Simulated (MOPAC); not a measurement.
**PM3 run of C3H6I2 (1,2-diiodopropane)**

Aim: a structure relaxation of C3H6I2 (1,2-diiodopropane). 

The results are computed with MOPAC 23.2.5.

10 further runs of the same task are left out: 1 that didn't finish, 9 set aside as unsound or not needed.

**The experiment to reproduce.**

CRC Handbook of Chemistry and Physics quotes, for the gas at 298.15 K: heat of formation 8.5 kcal/mol.

How close the calculation comes is told below.

## 1. Starting point

C3H6I2 has 11 atoms, charge 0, and is taken as a singlet. SMILES: `CC(I)CI`. All atoms were displaced at random from a relaxed shape. The run starts from this shape.

Bond lengths: C1–C2 1.505 Å, C2–I3 2.165 Å, C2–C4 1.498 Å, C4–I5 2.164 Å, C1–H6 1.112 Å, C1–H7 1.099 Å, C1–H8 1.070 Å, C2–H9 1.077 Å, C4–H10 1.084 Å, C4–H11 1.104 Å. Some angles: C1–C2–I3 109.5°, C1–C2–C4 116.4°, I3–C2–C4 105.1°, C2–C4–I5 111.1°, C1–C2–H9 110.6°, I3–C2–H9 104.2°, C4–C2–H9 110.2°, C2–C1–H6 109.2°, C2–C1–H7 110.4°, C2–C1–H8 113.1°.

## 2. A structure relaxation at PM3

Input file run.mop:

```
PM3 DISP PRECISE GRADIENTS CYCLES=300 CHARGE=0 GNORM=0.02 EF AUX(PRECISION=9) THREADS=1
1,2-diiodopropane, PM3

C     -1.099307    -0.577730     0.434869
C      0.324717    -0.092003     0.465906
I      1.655724    -1.776271     0.744925
C      0.820954     0.597719    -0.767818
I     -0.203221     2.480122    -1.072179
H     -1.779834     0.293581     0.319559
H     -1.262638    -1.232495    -0.432364
H     -1.379763    -1.113307     1.317735
H      0.495409     0.525987     1.331212
H      1.867389     0.873127    -0.703702
H      0.609588     0.009197    -1.678071
```

Command:

```console
mopac run.mop
```

run.out:

```text
MOPAC v23.2.5
PM3 CALCULATION RESULTS
[...]
 *  GNORM      - EXIT WHEN GRADIENT NORM DROPS BELOW 0.020
[...]
           Empirical Formula: C3 H6 I2  =    11 atoms
      MOLECULAR POINT GROUP   :   C1
[...]
 CYCLE:     1 TIME:   0.008 TIME LEFT:  2.00D  GRAD.:   100.503 HEAT:  29.88436
[...]
 CYCLE:    73 TIME:   0.008 TIME LEFT:  2.00D  GRAD.:     0.024 HEAT:  18.58051
[...]
     SCF FIELD WAS ACHIEVED
[...]
                              SUM =         18.58051 KCAL/MOL = FINAL HEAT OF FORMATION
          TOTAL ENERGY            =      -1025.95678 EV
          ELECTRONIC ENERGY       =      -3289.05684 EV
          CORE-CORE REPULSION     =       2263.10006 EV
          COSMO AREA              =        150.55 SQUARE ANGSTROMS
          COSMO VOLUME            =        151.66 CUBIC ANGSTROMS
          GRADIENT NORM           =          0.02367          =       0.00714 PER ATOM
          IONIZATION POTENTIAL    =          9.639107 EV
          HOMO LUMO ENERGIES (EV) =         -9.639 -1.379
          NO. OF FILLED LEVELS    =         16
          MOLECULAR WEIGHT        =        295.8894         POINT GROUP:  C1
[...]
                             CARTESIAN COORDINATES
   1    C       -1.078614209    -0.732623565     0.403487748
   2    C        0.270018845    -0.073459873     0.400612555
   3    I        1.597485650    -1.593816488     0.744725867
   4    C        0.681327827     0.534313712    -0.900491041
   5    I       -0.056474214     2.432342801    -0.959149625
   6    H       -1.875238619     0.001022760     0.215255356
   7    H       -1.149588016    -1.511895663    -0.367451604
   8    H       -1.277540270    -1.207527743     1.372702936
   9    H        0.391356396     0.643490118     1.245563461
  10    H        1.778420193     0.617992018    -1.007246612
  11    H        0.288982184    -0.008604249    -1.778790752
           Empirical Formula: C3 H6 I2  =    11 atoms
[...]
              NET ATOMIC CHARGES AND DIPOLE CONTRIBUTIONS
  ATOM NO.   TYPE          CHARGE      No. of ELECS.   s-Pop       p-Pop
    1          C          -0.134182        4.1342     1.14014     2.99404
    2          C          -0.036390        4.0364     1.22356     2.81283
    3          I          -0.134868        7.1349     1.98452     5.15035
    4          C          -0.082753        4.0828     1.21269     2.87007
    5          I          -0.101600        7.1016     1.98497     5.11663
    6          H           0.066338        0.9337     0.93366
    7          H           0.062815        0.9372     0.93719
    8          H           0.065535        0.9345     0.93446
    9          H           0.109193        0.8908     0.89081
   10          H           0.097391        0.9026     0.90261
   11          H           0.088520        0.9115     0.91148
 DIPOLE           X         Y         Z       TOTAL
 POINT-CHG.    -0.817    -0.095    -0.171     0.840
 HYBRID         0.024    -0.060    -0.040     0.076
 SUM           -0.793    -0.155    -0.211     0.835
[...]
 * JOB ENDED NORMALLY *
[...]
```

It took 0.44 s on 1 thread of Arm Neoverse N1, shared host.

Step by step:

| step | energy from the first frame kept (eV) | largest force (eV/Å) |
| --- | --- | --- |
| 0 | 0.0000 | 2.5227 |
| 3 | -0.3878 | 1.6730 |
| 6 | -0.4441 | 0.4045 |
| 9 | -0.4682 | 0.3402 |
| 12 | -0.4758 | 0.1447 |
| 15 | -0.4810 | 0.0755 |
| 18 | -0.4827 | 0.0647 |
| 21 | -0.4834 | 0.0475 |
| 24 | -0.4853 | 0.0506 |
| 27 | -0.4874 | 0.0681 |
| 30 | -0.4881 | 0.0377 |
| 33 | -0.4885 | 0.0229 |
| 36 | -0.4887 | 0.0295 |
| 39 | -0.4894 | 0.0294 |
| 42 | -0.4896 | 0.0133 |
| 45 | -0.4899 | 0.0174 |
| 48 | -0.4900 | 0.0187 |
| 51 | -0.4902 | 0.0076 |
| 54 | -0.4902 | 0.0014 |
| 57 | -0.4902 | 0.0022 |
| 60 | -0.4902 | 0.0011 |
| 63 | -0.4902 | 0.0014 |
| 66 | -0.4902 | 0.0009 |
| 69 | -0.4902 | 0.0014 |
| 72 | -0.4902 | 0.0007 |

After the run. Bond lengths: C1–C2 1.501 Å, C2–I3 2.047 Å, C2–C4 1.494 Å, C4–I5 2.037 Å, C1–H6 1.099 Å, C1–H7 1.098 Å, C1–H8 1.097 Å, C2–H9 1.115 Å, C4–H10 1.105 Å, C4–H11 1.105 Å. Some angles: C1–C2–I3 104.8°, C1–C2–C4 115.3°, I3–C2–C4 105.7°, C2–C4–I5 107.7°, C1–C2–H9 112.3°, I3–C2–H9 106.2°, C4–C2–H9 111.6°, C2–C1–H6 111.0°, C2–C1–H7 111.6°, C2–C1–H8 110.8°.

## 3. Results

At PM3:

| quantity | value |
| --- | --- |
| total energy at the end | -37.70322 Eh |
| dipole moment | 0.83 D |
| HOMO energy | -9.64 eV |
| LUMO energy | -1.38 eV |
| HOMO–LUMO gap | 8.26 eV |
| heat of formation | 18.6 kcal/mol |

**Reading.** At the final geometry: Bond lengths: C1–C2 1.501 Å, C2–I3 2.047 Å, C2–C4 1.494 Å, C4–I5 2.037 Å, C1–H6 1.099 Å, C1–H7 1.098 Å, C1–H8 1.097 Å, C2–H9 1.115 Å, C4–H10 1.105 Å, C4–H11 1.105 Å. Some angles: C1–C2–I3 104.8°, C1–C2–C4 115.3°, I3–C2–C4 105.7°, C2–C4–I5 107.7°, C1–C2–H9 112.3°, I3–C2–H9 106.2°, C4–C2–H9 111.6°, C2–C1–H6 111.0°, C2–C1–H7 111.6°, C2–C1–H8 110.8°. The optimisation took 72 steps and changed the energy by -0.490 eV. The measured heat of formation at 298 K is 8.5 kcal/mol (CRC Handbook of Chemistry and Physics); the method is off by +10.1 kcal/mol.
